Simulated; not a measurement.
# Ac²⁺ in [Rn] 7s1: an all-electron calculation

Wanted: eigenvalues, radial structure and energy terms of the actinium ion Ac2+.

Program: a radial shooting solver on a logarithmic mesh, Libxc functionals. Level of theory: scalar-relativistic Kohn-Sham, LDA (Slater exchange, Perdew-Wang correlation), spin-polarised, spherical densities, finite nucleus; open shells are filled with parallel spins first. These are calculated values, not measurements, unless marked.

## 1. The system

* element: actinium (Z = 89)
* charge: +2
* electrons: 87
* configuration: [Rn] 7s1
* nuclear rms radius: 5.6697 fm

The outer shells:

Ac²⁺
```
[Rn] core
7s [↑ ]
```

In the logs a row gives level, spin channel, occupation and eigenvalue; Etot, Ekin, Encl (electron-nucleus), Eh (Hartree) and Exc are energies, all in hartree; err is the last residual, it the number of iterations.

## 2. The run

The run's settings:

```text
Z 89
configuration [Rn] 7s1
relativity scalar-relativistic
functional lda,pw
spin polarised
nucleus finite rms 5.6697 fm
c 137.035999084
```

Standard output:

```text
1s      1   1.0000       -3929.37486109
2s      1   1.0000        -725.96936449
2p      1   3.0000        -610.37518678
3s      1   1.0000        -181.42786024
3p      1   3.0000        -149.03911023
3d      1   5.0000        -119.34953995
4s      1   1.0000         -45.43925592
4p      1   3.0000         -34.83715677
4d      1   5.0000         -23.64316226
4f      1   7.0000         -11.59117520
5s      1   1.0000         -10.17300676
5p      1   3.0000          -6.96018854
5d      1   5.0000          -3.47079263
6s      1   1.0000          -2.01574319
6p      1   3.0000          -1.25288303
7s      1   1.0000          -0.56008444
1s      2   1.0000       -3929.37445308
2s      2   1.0000        -725.96914005
2p      2   3.0000        -610.37498538
3s      2   1.0000        -181.42763557
3p      2   3.0000        -149.03888862
3d      2   5.0000        -119.34932675
4s      2   1.0000         -45.43892396
4p      2   3.0000         -34.83679314
4d      2   5.0000         -23.64276581
4f      2   7.0000         -11.59076999
5s      2   1.0000         -10.17222988
5p      2   3.0000          -6.95921656
5d      2   5.0000          -3.46938378
6s      2   1.0000          -2.01284426
6p      2   3.0000          -1.24703684
7s      2   0.0000          -0.53412177
Etot -25677.824024094323
Ekin 29765.8193254968
Encl -64600.61230556385
Eh 9588.271289140252
Exc -431.30233316752174
err 6.558204383663314e-09
it 15
```

## 3. Radial structure

From the orbitals of this run (lengths in bohr):

| level | occupation | energy (eV) | <r> | outermost maximum (interpolated) | 90 % within | nodes |
| --- | --- | --- | --- | --- | --- | --- |
| 1s up | 1 | -106924 | 0.01434 | 0.00863 | 0.0265 | 0 |
| 1s down | 1 | -106924 | 0.01434 | 0.00863 | 0.0265 | 0 |
| 2s up | 1 | -19754.6 | 0.06025 | 0.0508 | 0.0940 | 1 |
| 2s down | 1 | -19754.6 | 0.06025 | 0.0508 | 0.0940 | 1 |
| 2p up | 3 | -16609.2 | 0.05564 | 0.0430 | 0.0910 | 0 |
| 2p down | 3 | -16609.1 | 0.05564 | 0.0430 | 0.0910 | 0 |
| 3s up | 1 | -4936.9 | 0.1554 | 0.144 | 0.228 | 2 |
| 3s down | 1 | -4936.9 | 0.1554 | 0.144 | 0.228 | 2 |
| 3p up | 3 | -4055.6 | 0.1588 | 0.146 | 0.238 | 1 |
| 3p down | 3 | -4055.6 | 0.1588 | 0.146 | 0.238 | 1 |
| 3d up | 5 | -3247.7 | 0.1443 | 0.119 | 0.223 | 0 |
| 3d down | 5 | -3247.7 | 0.1443 | 0.119 | 0.223 | 0 |
| 4s up | 1 | -1236.5 | 0.3380 | 0.321 | 0.484 | 3 |
| 4s down | 1 | -1236.5 | 0.3380 | 0.321 | 0.484 | 3 |
| 4p up | 3 | -947.97 | 0.3628 | 0.341 | 0.524 | 2 |
| 4p down | 3 | -947.96 | 0.3628 | 0.341 | 0.524 | 2 |
| 4d up | 5 | -643.36 | 0.3775 | 0.345 | 0.559 | 1 |
| 4d down | 5 | -643.35 | 0.3775 | 0.345 | 0.559 | 1 |
| 4f up | 7 | -315.41 | 0.3788 | 0.302 | 0.590 | 0 |
| 4f down | 7 | -315.40 | 0.3788 | 0.302 | 0.590 | 0 |
| 5s up | 1 | -276.82 | 0.7139 | 0.674 | 1.01 | 4 |
| 5s down | 1 | -276.80 | 0.7138 | 0.674 | 1.01 | 4 |
| 5p up | 3 | -189.40 | 0.8045 | 0.748 | 1.15 | 3 |
| 5p down | 3 | -189.37 | 0.8044 | 0.748 | 1.15 | 3 |
| 5d up | 5 | -94.445 | 0.9607 | 0.857 | 1.40 | 2 |
| 5d down | 5 | -94.407 | 0.9606 | 0.857 | 1.40 | 2 |
| 6s up | 1 | -54.851 | 1.591 | 1.46 | 2.26 | 5 |
| 6s down | 1 | -54.772 | 1.589 | 1.46 | 2.26 | 5 |
| 6p up | 3 | -34.093 | 1.946 | 1.74 | 2.80 | 4 |
| 6p down | 3 | -33.934 | 1.936 | 1.74 | 2.78 | 4 |
| 7s up | 1 | -15.241 | 3.664 | 3.39 | 5.16 | 6 |
| 7s down | 0 | -14.534 | 3.673 | 3.37 | 5.20 | 6 |

The radial density on a logarithmic grid:

| r (bohr) | 4πr²ρ (e/bohr) |
| --- | --- |
| 0.000566 | 8.362 |
| 0.000907 | 16.21 |
| 0.00145 | 30.19 |
| 0.00233 | 52.88 |
| 0.00374 | 84.09 |
| 0.00599 | 115.1 |
| 0.00960 | 127.1 |
| 0.0154 | 114.7 |
| 0.0247 | 124.2 |
| 0.0396 | 169.9 |
| 0.0634 | 148.4 |
| 0.103 | 154.0 |
| 0.164 | 133.0 |
| 0.263 | 108.7 |
| 0.422 | 79.22 |
| 0.677 | 35.74 |
| 1.09 | 17.08 |
| 1.74 | 7.060 |
| 2.79 | 1.687 |
| 4.47 | 0.2707 |

Slater integrals of the outer shells (eV):

| integral | shells | value |
| --- | --- | --- |
| F0 | 7s, 7s | 6.675 |
| F0 | 7s, 6p | 8.004 |
| G1 | 7s, 6p | 0.911 |
| F0 | 7s, 6s | 8.230 |
| G0 | 7s, 6s | 0.409 |
| F0 | 7s, 5d | 8.627 |
| G2 | 7s, 5d | 0.377 |
| F0 | 6p, 6p | 12.581 |
| F2 | 6p, 6p | 6.884 |
| F0 | 6p, 6s | 13.709 |

X-ray form factor f at sin θ/λ (1/Å): 0.05: 85.81, 0.15: 78.69, 0.25: 70.27, 0.4: 59.48, 0.6: 48.53, 1: 33.85, 1.5: 22.94.

## 4. Summary of results

| quantity | value |
| --- | --- |
| total energy | -25677.8240 hartree |
| exchange-correlation share of it | 1.68 % |
| −T/E | 1.1592 |
| highest occupied level | 7s up, -15.241 eV |
| most extended occupied level | 7s up, <r> = 3.66 bohr |
| radius at density 0.001 e/bohr³ | 4.52 bohr |
| maxima of the radial density | 4 |
| ionisation energy, NIST | 17.44 (semi-emp.) eV |

**Reading.** 7 principal shells are occupied and 4 maxima appear in the radial density; where shells overlap, one shows as a shoulder or not at all. −T/E is 1.159: with relativity the kinetic term as defined here no longer equals −E. The top level binds by 15.241 eV, 87 % of the NIST ionisation energy of 17.44 eV; the potential of a semilocal functional falls off too fast, so its top eigenvalue is too shallow. 

The run behind this took 0.29 s of wall time on one thread (processor not recorded).
